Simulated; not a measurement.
# SrNbO3 (100): surface energy and levels, part 2 of 3

The task, for SrNbO3: cut the (100) surface, relax it and get its surface energy and levels.

DFT PBE, scalar-relativistic, plane waves, PAW. Earlier steps stand in the parts before.

## (4) Single point on the unrelaxed (100) slab

A dipole layer in the vacuum cancels the field that periodic copies would set up if the slab's two faces differ.

input.yaml

```yaml
crystal:
  lattice:
    - [4.0620493126, 0.0, 0.0]
    - [0.0, 4.0620493126, 0.0]
    - [0.0, 0.0, 29.2171725941]
  atoms:
    - { symbol: Sr, position: [0.5, 0.5, 0.2566983501] }
    - { symbol: O, position: [0.0, 0.0, 0.2566983501] }
    - { symbol: Nb, position: [0.0, 0.0, 0.3262131072] }
    - { symbol: O, position: [0.5, 0.0, 0.3262131072] }
    - { symbol: O, position: [0.0, 0.5, 0.3262131072] }
    - { symbol: Sr, position: [0.5, 0.5, 0.3957278643] }
    - { symbol: O, position: [0.0, 0.0, 0.3957278643] }
    - { symbol: Nb, position: [0.0, 0.0, 0.4652426214] }
    - { symbol: O, position: [0.5, 0.0, 0.4652426214] }
    - { symbol: O, position: [0.0, 0.5, 0.4652426214] }
    - { symbol: Sr, position: [0.5, 0.5, 0.5347573786] }
    - { symbol: O, position: [0.0, 0.0, 0.5347573786] }
    - { symbol: Nb, position: [0.0, 0.0, 0.6042721357] }
    - { symbol: O, position: [0.5, 0.0, 0.6042721357] }
    - { symbol: O, position: [0.0, 0.5, 0.6042721357] }
    - { symbol: Sr, position: [0.5, 0.5, 0.6737868928] }
    - { symbol: O, position: [0.0, 0.0, 0.6737868928] }
    - { symbol: Nb, position: [0.0, 0.0, 0.7433016499] }
    - { symbol: O, position: [0.5, 0.0, 0.7433016499] }
    - { symbol: O, position: [0.0, 0.5, 0.7433016499] }
basis:
  ecutwfc: 420
kpoints:
  mp_grid: { grid: [9, 9, 1] }
hamiltonian:
  xc: pbe
scf:
  occupations: { method: gaussian, width: 0.1 }
output:
  forces: true
  stress: true
  eigenvalues: true
  write_density: true
  write_potential: true
  elf: true
  volumetric_format: npy
efield:
  axis: 3
  dipole_correction: true
```

Launch:

```sh
$ dft run input.yaml --threads 2 --pin off --max-ram 5120MiB --backend cpu --events-out ev --progress --plain --runs-dir out
```

What it wrote:

```text
Warning: RAYON_NUM_THREADS=2 ignored (pool sized by the plan → 2); use --threads N
Engine: dft, x86_64-unknown-linux-gnu
Pseudopotentials: kind: paw
Pseudopotential: Sr, paw, valence charge 10, recommended cutoff 420 eV (normal), Sr.paw
Pseudopotential: O, paw, valence charge 6, recommended cutoff 420 eV (normal), O.paw
Pseudopotential: Nb, paw, valence charge 13, recommended cutoff 420 eV (normal), Nb.paw
Functional definition: PBE
  parameter kappa = 0.804
  parameter beta = 0.06672455060314922
  exchange = pbe_x(kappa = kappa, mu = beta*pi^2/3)
  correlation = pbe_c(beta = beta)
Crystal: 20 atoms, lattice volume = 482.090 Å³
Basis set: ecut = 420 eV, 9457 PW (Γ), exchange–correlation on 60×60×400 points (8 copies of the dense FFT grid, shifted against one another)
Bands: 102, of which v1, the nominal top of the filled ones, is band 82 counted from 1 (81 counted from 0)
Symmetry: 8 space group operations
Space group: P4mm (ITA 99), of the structure as read, at distance tolerance 7.8e-5 Å
k-points: 15 of 81
Non-local potential: Sr, projectors of the file, l = 0: 3, l = 1: 2, l = 2: 2
Non-local potential: O, projectors of the file, l = 0: 2, l = 1: 2, l = 2: 1
Non-local potential: Nb, projectors of the file, l = 0: 3, l = 1: 2, l = 2: 2, l = 3: 1
PAW form: soft (Blöchl's): semilocal exchange-correlation on the pseudo side does not see the compensation charge
PAW one-centre angular grid: Sr, 110 points (default); XC on 64 Gauss nodes
PAW one-centre angular grid: O, 110 points (default); XC on 64 Gauss nodes
PAW one-centre angular grid: Nb, 590 points (default); XC on 64 Gauss nodes
Initial density: superposition of atomic densities (neutral atoms: chi_scale 0, normalization atom), corrected by the library's trained network
Initial wavefunctions: pseudopotential atomic-orbital guess
Functional: x = pbe(κ = 0.804, μ = 0.2195149727645171), c = pbe(β = 0.06672455060314922)
SCF iter   1: F=—  HF=-39219.662359 eV  |F-HF|=—  |Δ(HF+E_count)|=         —  Δρ=5.23e-3  dr2=2.65e0  ethr=1.77e-3  p=-0.105 e·Å  D=-3.96e-2 V/Å  ΔV_dip=1.16 eV  dr2_dipole=1.68e0  V_vac-E_F(+/−)=3.26/2.10 eV  ⟨swp⟩=13.1  Hψ=9212  notcnv=0
efield: sawtooth ramp at fractional position 0.9500 (placed from the atoms, in the widest stretch of the axis that holds none; the zero of the levels goes with the place), width 0.1000; the density the first Hamiltonian is built on has a dipole p = -0.105 e·Å; the dipole correction subtracts the counter field D = -3.96e-2 V/Å, which shifts the + side's vacuum level by +1.16 eV against the − side's; the planar-averaged density in the ramp window peaks in size at 7.9e-5 e/Å³
preconditioner: auto → LDOS  [metal: Δε(μ)=0.014 eV  Ē_g=12.587 eV  σ=0.100 eV  W_gap=0.08  n_scr=100 (ndim 8)  ℏωp=18.8 eV  f_vac=0.414  D(μ)=9.65/eV (n_scr^D=60)  β→1.0]
SCF iter   2: F=—  HF=-39219.606138 eV  |F-HF|=—  |Δ(HF+E_count)|=   5.62e-2  Δρ=2.23e-3  dr2=1.63e-1  ethr=1.61e-3  p=-0.013 e·Å  D=-4.75e-3 V/Å  ΔV_dip=0.14 eV  dr2_dipole=8.18e-2  V_vac-E_F(+/−)=2.32/2.18 eV  ⟨swp⟩=2.1  Hψ=1873  notcnv=0  defer=79
SCF iter   3: F=—  HF=-39219.607519 eV  |F-HF|=—  |Δ(HF+E_count)|=   1.38e-3  Δρ=2.00e-3  dr2=2.39e-2  ethr=9.93e-5  p=-0.006 e·Å  D=-2.10e-3 V/Å  ΔV_dip=0.06 eV  dr2_dipole=1.99e-4  V_vac-E_F(+/−)=2.28/2.21 eV  ⟨swp⟩=2.0  Hψ=2504  notcnv=0  defer=112
SCF iter   4: F=—  HF=-39219.603410 eV  |F-HF|=—  |Δ(HF+E_count)|=   4.11e-3  Δρ=5.10e-4  dr2=2.90e-3  ethr=1.46e-5  p=-0.002 e·Å  D=-6.41e-4 V/Å  ΔV_dip=0.02 eV  dr2_dipole=2.64e-5  V_vac-E_F(+/−)=2.24/2.21 eV  ⟨swp⟩=2.0  Hψ=2406  notcnv=0  defer=112
SCF iter   5: F=—  HF=-39219.603373 eV  |F-HF|=—  |Δ(HF+E_count)|=   3.74e-5  Δρ=2.47e-4  dr2=5.00e-4  ethr=1.77e-6  p=-0.001 e·Å  D=-4.63e-4 V/Å  ΔV_dip=0.01 eV  dr2_dipole=2.33e-6  V_vac-E_F(+/−)=2.24/2.22 eV  ⟨swp⟩=2.0  Hψ=2150  notcnv=0  defer=112
SCF iter   6: F=—  HF=-39219.603359 eV  |F-HF|=—  |Δ(HF+E_count)|=   1.36e-5  Δρ=1.17e-4  dr2=1.14e-4  ethr=3.05e-7  p=-0.001 e·Å  D=-4.00e-4 V/Å  ΔV_dip=0.01 eV  dr2_dipole=8.17e-7  V_vac-E_F(+/−)=2.24/2.23 eV  ⟨swp⟩=2.0  Hψ=2252  notcnv=0  defer=112
SCF iter   7: F=—  HF=-39219.603334 eV  |F-HF|=—  |Δ(HF+E_count)|=   2.49e-5  Δρ=3.26e-5  dr2=1.52e-5  ethr=6.96e-8  p=-0.001 e·Å  D=-2.53e-4 V/Å  ΔV_dip=0.01 eV  dr2_dipole=2.01e-8  V_vac-E_F(+/−)=2.24/2.23 eV  ⟨swp⟩=2.0  Hψ=2249  notcnv=0  defer=112
SCF iter   8: F=—  HF=-39219.603510 eV  |F-HF|=—  |Δ(HF+E_count)|=   1.76e-4  Δρ=1.97e-5  dr2=5.15e-6  ethr=9.29e-9  p=-0.000 e·Å  D=-2.43e-5 V/Å  ΔV_dip=0.00 eV  dr2_dipole=5.49e-8  V_vac-E_F(+/−)=2.24/2.24 eV  ⟨swp⟩=2.3  Hψ=2807  notcnv=0  defer=74
SCF iter   9: F=—  HF=-39219.603512 eV  |F-HF|=—  |Δ(HF+E_count)|=   2.42e-6  Δρ=1.36e-5  dr2=1.57e-6  ethr=3.14e-9  p=0.000 e·Å  D=1.16e-4 V/Å  ΔV_dip=-0.00 eV  dr2_dipole=7.19e-7  V_vac-E_F(+/−)=2.24/2.24 eV  ⟨swp⟩=2.5  Hψ=2341  notcnv=0  defer=74
SCF iter  10: F=—  HF=-39219.603513 eV  |F-HF|=—  |Δ(HF+E_count)|=   3.57e-7  Δρ=7.48e-6  dr2=4.88e-7  ethr=9.55e-10  p=0.001 e·Å  D=1.91e-4 V/Å  ΔV_dip=-0.01 eV  dr2_dipole=6.34e-10  V_vac-E_F(+/−)=2.24/2.24 eV  ⟨swp⟩=2.2  Hψ=2281  notcnv=0  defer=74
SCF iter  11: F=—  HF=-39219.603513 eV  |F-HF|=—  |Δ(HF+E_count)|=   5.88e-8  Δρ=3.78e-6  dr2=1.07e-7  ethr=2.98e-10  p=0.001 e·Å  D=2.33e-4 V/Å  ΔV_dip=-0.01 eV  dr2_dipole=2.01e-9  V_vac-E_F(+/−)=2.24/2.24 eV  ⟨swp⟩=2.3  Hψ=2254  notcnv=0  defer=74
SCF iter  12: F=-39219.603513 eV  HF=-39219.603513 eV  |F-HF|=8.00e-10  |Δ(HF+E_count)|=   5.47e-8  Δρ=1.44e-6  dr2=2.03e-8  ethr=6.10e-11  p=0.001 e·Å  D=2.64e-4 V/Å  ΔV_dip=-0.01 eV  dr2_dipole=4.52e-9  V_vac-E_F(+/−)=2.24/2.25 eV  ⟨swp⟩=23.3  Hψ=14969  notcnv=0
WARN: efield: at this solve's end the planar-averaged density reaches 1.90e-4 e/Å³ inside the ramp window [0.9158, 0.0842] (bound 1e-5 e/Å³); the window's nearer edge stands 5.04 Å from this solve's nearest atom along the axis. Its work functions, free energy, forces, stress, dipole, levels and responses can be off, and this figure does not tell by how much. The cell may have no vacuum along `efield.axis`. A short vacuum, a low `basis.ecutwfc` or `basis.ecutrho_ratio` and negative occupations (`scf.occupations.method`) can put density there. See the manual's quickstart, § The vacuum guard
SCF 1 converged in 12 iterations: F = -39219.603513 eV  dr2 = 2.03e-8
WARN: The output density's exchange-correlation potential varies sharply where the density is thin. Do not read a vacuum level from v_tot or v_xc, or from such a field of the output density. On a cell that repeats whose density bears no net charge and no dipole along the vacuum's axis use v_es (v_loc + v_h of the components); under efield.dipole_correction with no amplitude use v_es + v_field, which holds any external_charges[].barrier, or the levels of the report's work_function block, which leave it out; under a non-zero efield.amplitude the vacuum is tilted and has no level; on a cell that repeats and bears such a dipole with no correction it is tilted too, and efield.dipole_correction with no amplitude gives each side of its ramp a level where efield: is served; in a cell that repeats whose density bears a net charge (total_charge, or a fill off its count) it is curved and has none; of a slab under crystal.periodic whose density bears no net charge use v_es, which has a level on each side, short of where the two are joined; of another it falls or rises all the way out and has none; of a slab beside external_charges read slab_vacuum_level instead, which it has where they leave it neutral. The grid or the basis barely resolves most such structure, and the values can differ between equally converged runs; as a rule a tighter scf.convergence.dr2_threshold does not remove it. Where the density itself ripples (under the LDA too) a higher basis.ecutwfc lessens it. The files hold the spikes' plane waves up to the density's cutoff. Files: v_tot_of_output_density and the like, and their columns of v_z.tsv (output.write_potential); v_xc_of_output_density and the like, and their columns of v_comp_z.tsv (output.write_potential_components). Measured: with its Gaussian average of σ = 0.25 Å subtracted twice, the exchange-correlation potential is over 0.1 eV at 4242 of the grid points where the equally averaged density (valence and model cores) is under 1e-3 e/Å³, and 1.02 eV at the most among them, at an averaged density of 1.3e-6 e/Å³. The input density's (outcome.potential() and, of a run that writes arrays, v_tot and v_xc) is over 0.1 eV, so measured, at 3366 points of its own thin density, 1.11 eV at the most. See output.write_potential in the manual, Limitations
SCF converged after 12 iterations
Free energy (F): -39219.603513 eV
Harris-Foulkes:  -39219.603513 eV  (|F-HF|=8.00e-10)
Internal energy: -39219.557308 eV  (E = F + TS)
E sigma→0 (E₀):  -39219.580410 eV
Entropy (-TS):   -0.046205 eV (-2.310 meV/atom)
Fermi energy:    6.378486 eV
Dipole field:    D = 0.000206 V/Å  (p = 0.000548 e·Å, saw-weighted, corrected)
Work function:   Φ+ = 2.2447 eV   Φ− = 2.2449 eV (in doubt: plateau slope 2.9e-2 eV/Å)
Levels:          The Fermi level and band energies are counted from a zero that moves with the ramp; work functions are not
Vacuum region:   at the solve's end the planar-averaged density reaches 1.90e-4 e/Å³ inside the ramp window [0.9158, 0.0842] (bound 1e-5 e/Å³)
--- Per-component energies (eV) ---
  E_band       = -1810.598860
  E_kinetic    = 4655.710578
  E_local      = -153475.050888  (includes V_loc(G=0)·N_el)
  E_nonlocal   = 1847.960681
  E_hartree    = 74404.300903
  E_xc         = -2284.672208
  E_vxc        = -2634.553275  (∫ρ·V_xc dr)
  E_paw        = -24962.823230  (= ΣΔE_a)
  E_vpaw       = -1013.280637  (= ΣTr[D̂ρ^β])
  E_aug_tail   = 0.029346  (compensation charges beyond the density's cutoff)
  E_efield     = 0.000000  (sawtooth field / dipole correction)
  E_vefield    = -0.007518  (∫n·V_field dr)
  E_ewald      = 60594.987512
  E_smearing   = -0.046205  (= −TS)
  E_closure    = -0.000000  (closes the sum)
  Σ components = -39219.603513   (vs F -39219.603513, Δ=0.00e0)
--- Forces (eV/Å), atoms counted from 1 ---
  atom   1  Sr     0.00000000     0.00000000     0.69026440
  atom   2  O     -0.00000000     0.00000000    -0.06757646
  atom   3  Nb    -0.00000000    -0.00000000    -0.86197570
  atom   4  O      0.00000000     0.00000000     0.11307153
  atom   5  O      0.00000000     0.00000000     0.11307153
  atom   6  Sr     0.00000000     0.00000000     0.03324038
  atom   7  O     -0.00000000     0.00000000    -0.08247369
  atom   8  Nb    -0.00000000    -0.00000000    -0.20363147
  atom   9  O      0.00000000    -0.00000000     0.01775364
  atom  10  O      0.00000000     0.00000000     0.01775364
  atom  11  Sr    -0.00000000    -0.00000000    -0.00303415
  atom  12  O      0.00000000    -0.00000000     0.31355724
  atom  13  Nb     0.00000000     0.00000000     0.15728003
  atom  14  O     -0.00000000     0.00000000    -0.05534588
  atom  15  O     -0.00000000     0.00000000    -0.05534588
  atom  16  Sr     0.00000000     0.00000000     0.64608289
  atom  17  O      0.00000000    -0.00000000     0.66391736
  atom  18  Nb    -0.00000000    -0.00000000    -1.86776178
  atom  19  O      0.00000000     0.00000000     0.21562701
  atom  20  O      0.00000000     0.00000000     0.21562701
  max |Σ_I F_I| component: 1.02e-4 eV/Å
--- Stress (GPa, compression-positive) ---
       -2.136872       0.000000       0.000000
        0.000000      -2.136872       0.000000
        0.000000       0.000000      -1.323396
  P = ⅓ Tr σ = -1.8657 GPa (-18.657 kbar)
--- Band table (eV; the first three rows and the last of 15) ---
  k-point 0: bands = ["-50.4587", "-50.4395", "-50.3552", "-50.3200", "-30.6746", "-30.1734", "-30.1667", "-29.9294", "-26.7139", "-26.6714", "-26.6300", "-26.6300", "-26.6055", "-26.6055", "-26.5752", "-26.5356", "-26.5111", "-26.5111", "-26.4372", "-26.4372", "-14.3451", "-14.2453", "-14.1536", "-13.6263", "-13.6151", "-13.6076", "-13.5957", "-13.4198", "-13.2506", "-12.9769", "-12.8755", "-12.6021", "-12.5311", "-12.5311", "-12.1361", "-12.1361", "-12.1239", "-12.1239", "-12.0262", "-11.9110", "-11.9038", "-11.9038", "-11.8114", "-11.5795", "-1.2681", "-0.4841", "0.3423", "0.5170", "0.5170", "0.5687", "0.5687", "0.6305", "0.6305", "0.6334", "0.7088", "0.7088", "0.9021", "0.9925", "0.9925", "1.1427", "1.3544", "1.4030", "1.4110", "1.4110", "1.5958", "1.7376", "1.8328", "1.8328", "2.0482", "2.0482", "2.1627", "2.1627", "2.2489", "2.2489", "2.3194", "2.4698", "2.5424", "2.5424", "2.9309", "2.9309", "5.2063", "5.2717", "5.4081", "5.4082", "5.4082", "5.8585", "6.0362", "6.0362", "6.1673", "6.7813", "6.7813", "6.8307", "7.4395", "7.4395", "7.9277", "8.0437", "8.2812", "8.4294", "8.4863", "8.5811", "8.8797", "9.0537"]
  k-point 1: bands = ["-50.4584", "-50.4393", "-50.3550", "-50.3198", "-30.6734", "-30.1721", "-30.1653", "-29.9281", "-26.7138", "-26.6712", "-26.6465", "-26.6294", "-26.6220", "-26.6049", "-26.5748", "-26.5352", "-26.5279", "-26.5105", "-26.4521", "-26.4367", "-14.2789", "-14.1934", "-14.1337", "-13.6285", "-13.5786", "-13.5705", "-13.5543", "-13.4300", "-13.2218", "-13.0245", "-12.8334", "-12.6341", "-12.5801", "-12.5282", "-12.1330", "-12.1201", "-12.0892", "-12.0786", "-12.0211", "-11.9003", "-11.8605", "-11.8294", "-11.8040", "-11.5898", "-1.2707", "-0.4972", "-0.0627", "0.1379", "0.3895", "0.4446", "0.4759", "0.5235", "0.5311", "0.6024", "0.6351", "0.6549", "0.8759", "0.9228", "0.9828", "1.1384", "1.3112", "1.3864", "1.4616", "1.5369", "1.5908", "1.6949", "1.7688", "1.7729", "1.8028", "1.8705", "1.9058", "1.9448", "2.0551", "2.1652", "2.2808", "2.3276", "2.5056", "2.6268", "2.6606", "2.7837", "5.4253", "5.5302", "5.5816", "5.6861", "5.7060", "6.0572", "6.1658", "6.1718", "6.3061", "6.7964", "6.8549", "6.9110", "7.4484", "7.4777", "8.1090", "8.2258", "8.4442", "8.6168", "8.6555", "8.7525", "8.9834", "9.1414"]
  k-point 2: bands = ["-50.4579", "-50.4387", "-50.3545", "-50.3192", "-30.6704", "-30.1689", "-30.1616", "-29.9245", "-26.7136", "-26.6877", "-26.6707", "-26.6634", "-26.6280", "-26.6035", "-26.5739", "-26.5700", "-26.5341", "-26.5091", "-26.4896", "-26.4354", "-14.1525", "-14.1233", "-14.1017", "-13.6254", "-13.4859", "-13.4574", "-13.4243", "-13.4026", "-13.1991", "-13.0680", "-12.7681", "-12.6804", "-12.5890", "-12.5210", "-12.1251", "-12.1104", "-12.0434", "-11.9616", "-11.9493", "-11.8912", "-11.8438", "-11.7442", "-11.6454", "-11.6055", "-1.2775", "-0.7336", "-0.4831", "-0.3681", "-0.1607", "-0.0845", "0.0031", "0.3100", "0.3714", "0.4280", "0.4572", "0.5128", "0.5307", "0.6845", "0.7371", "1.0102", "1.0467", "1.1026", "1.1532", "1.3324", "1.3727", "1.4003", "1.5580", "1.6009", "1.6497", "1.7437", "1.8733", "1.9213", "2.0358", "2.0575", "2.2685", "2.3361", "2.3604", "2.4198", "2.5443", "2.7002", "5.4911", "6.0837", "6.2693", "6.3224", "6.3474", "6.4041", "6.5480", "6.7161", "6.8338", "6.8817", "7.0968", "7.1642", "7.4716", "7.6664", "8.5484", "8.6427", "8.8400", "9.0395", "9.1038", "9.1798", "9.2482", "9.3813"]
  k-point 14: bands = ["-50.4550", "-50.4358", "-50.3518", "-50.3163", "-30.6550", "-30.1505", "-30.1433", "-29.9060", "-26.7608", "-26.7607", "-26.7369", "-26.7368", "-26.7079", "-26.6644", "-26.6446", "-26.6445", "-26.5675", "-26.5553", "-26.5552", "-26.5271", "-13.7083", "-13.4257", "-13.2263", "-13.2044", "-13.1457", "-13.1201", "-12.9876", "-12.9633", "-12.9402", "-12.7528", "-12.5274", "-12.5043", "-12.3734", "-12.3583", "-12.2164", "-12.1677", "-12.0907", "-12.0569", "-11.9061", "-11.8675", "-11.8447", "-11.8298", "-11.6255", "-11.6163", "-1.6019", "-1.5974", "-1.5696", "-1.4651", "-1.4582", "-1.3977", "-1.3892", "-1.2423", "-1.0998", "-1.0569", "-0.9906", "-0.8290", "-0.7914", "-0.7348", "-0.5401", "-0.5173", "-0.2906", "-0.2402", "-0.1133", "-0.1092", "0.4484", "0.4732", "0.9023", "1.6244", "1.6564", "2.1647", "2.1923", "2.3491", "2.5827", "2.6019", "2.6575", "2.6813", "2.7005", "2.8443", "2.8786", "3.6163", "7.7169", "7.7583", "7.8484", "7.9588", "7.9767", "8.1899", "8.2148", "8.4354", "8.4724", "8.5034", "8.5815", "8.7040", "8.7793", "8.9153", "9.1419", "9.2658", "9.5407", "9.6613", "9.7367", "9.8123", "9.8668", "9.9340"]
```

It took 20 s on 2 threads of AMD EPYC 9R45 (Zen 5), shared host; peak memory 1.2 GiB.

Read from this run: work function 2.24 eV. The log marks the vacuum level as in doubt, so these levels are not sound.

Plane-averaged electrostatic potential energy of an electron across the slab, counted from the Fermi level:

(z (Å), V (eV)): (1.75, 2.25), (2.34, 2.24), (2.92, 2.22), (3.21, 2.20), (3.80, 2.13), (4.38, 1.99), (4.97, 1.73), (5.55, 1.24), (5.84, 0.85), (6.43, -0.74), (7.01, -8.86), (7.60, -17.14), (8.18, -4.79), (8.47, -2.71), (9.06, -10.39), (9.64, -17.29), (10.23, -5.29), (10.81, -4.01), (11.10, -10.00), (11.69, -17.12), (12.27, -4.51), (12.86, -4.57), (13.44, -16.81), (13.73, -16.97), (14.32, -4.78), (14.90, -4.33), (15.49, -16.92), (15.78, -16.74), (16.36, -4.16), (16.95, -5.03), (17.53, -17.13), (18.11, -10.71), (18.41, -4.40), (18.99, -4.69), (19.58, -17.15), (20.16, -9.44), (20.74, -2.46), (21.04, -4.93), (21.62, -16.54), (22.21, -8.41), (22.79, 0.71), (23.37, 1.97), (23.67, 2.12), (24.25, 2.22), (24.83, 2.24), (25.42, 2.24), (26.00, 2.24), (26.30, 2.24), (26.88, 2.25), (27.46, 2.25)

Density in a lattice plane of the grid's cell (edges 4.06 and 29.22 Å, at 0.000 of the third edge), which holds O and Nb.

Values in e/Å³, 12 rows by 6 columns:
```
0.00 0.00 0.00 0.00 0.00 0.00
0.00 0.00 0.00 0.00 0.00 0.00
4.68 2.38 1.33 6.46 1.33 2.38
6.79 1.25 0.08 0.03 0.08 1.25
3.27 0.95 0.54 1.84 0.54 0.95
0.86 0.33 0.18 0.30 0.18 0.33
2.15 0.54 0.08 0.07 0.08 0.54
4.91 2.37 1.32 6.57 1.32 2.37
6.75 1.23 0.08 0.03 0.08 1.23
0.00 0.00 0.00 0.00 0.00 0.00
0.00 0.00 0.00 0.00 0.00 0.00
0.00 0.00 0.00 0.00 0.00 0.00
```
Columns run along the first of these edges and rows up along the second, over one cell in 6 and 12 even steps from the bottom left corner. Atoms in the plane (fractional): O at (0.00, 0.26), Nb at (0.00, 0.33), O at (0.50, 0.33), O at (0.00, 0.40), Nb at (0.00, 0.47), O at (0.50, 0.47), O at (0.00, 0.53), Nb at (0.00, 0.60), O at (0.50, 0.60), O at (0.00, 0.67), Nb at (0.00, 0.74), O at (0.50, 0.74).

ELF in the same plane.

Ten even steps from ' ' (0.00) to '@' (0.81):
```
            
            
            
    ..::..  
--##@@++@@##
##==..--..==
%%**  ::  **
::##@@==@@##
@@@@      @@
--..::##::..
%%**%%@@%%**
==@@..  ..@@
##--**@@**--
**::++@@++::
++@@--  --@@
....      ..
....------..
::::::::::::
            
            
```
Columns run along the first of these edges and rows up along the second, over one cell in 6 and 20 even steps from the bottom left corner. Atoms in the plane (fractional): O at (0.00, 0.26), Nb at (0.00, 0.33), O at (0.50, 0.33), O at (0.00, 0.40), Nb at (0.00, 0.47), O at (0.50, 0.47), O at (0.00, 0.53), Nb at (0.00, 0.60), O at (0.50, 0.60), O at (0.00, 0.67), Nb at (0.00, 0.74), O at (0.50, 0.74).

Both are smooth fields of the valence electrons: close to the nuclei they are not physical.

The highest ELF values outside the cores: 0.84 in the shell around O, 0.6 Å from O.

(Continued in part 3 of 3.)
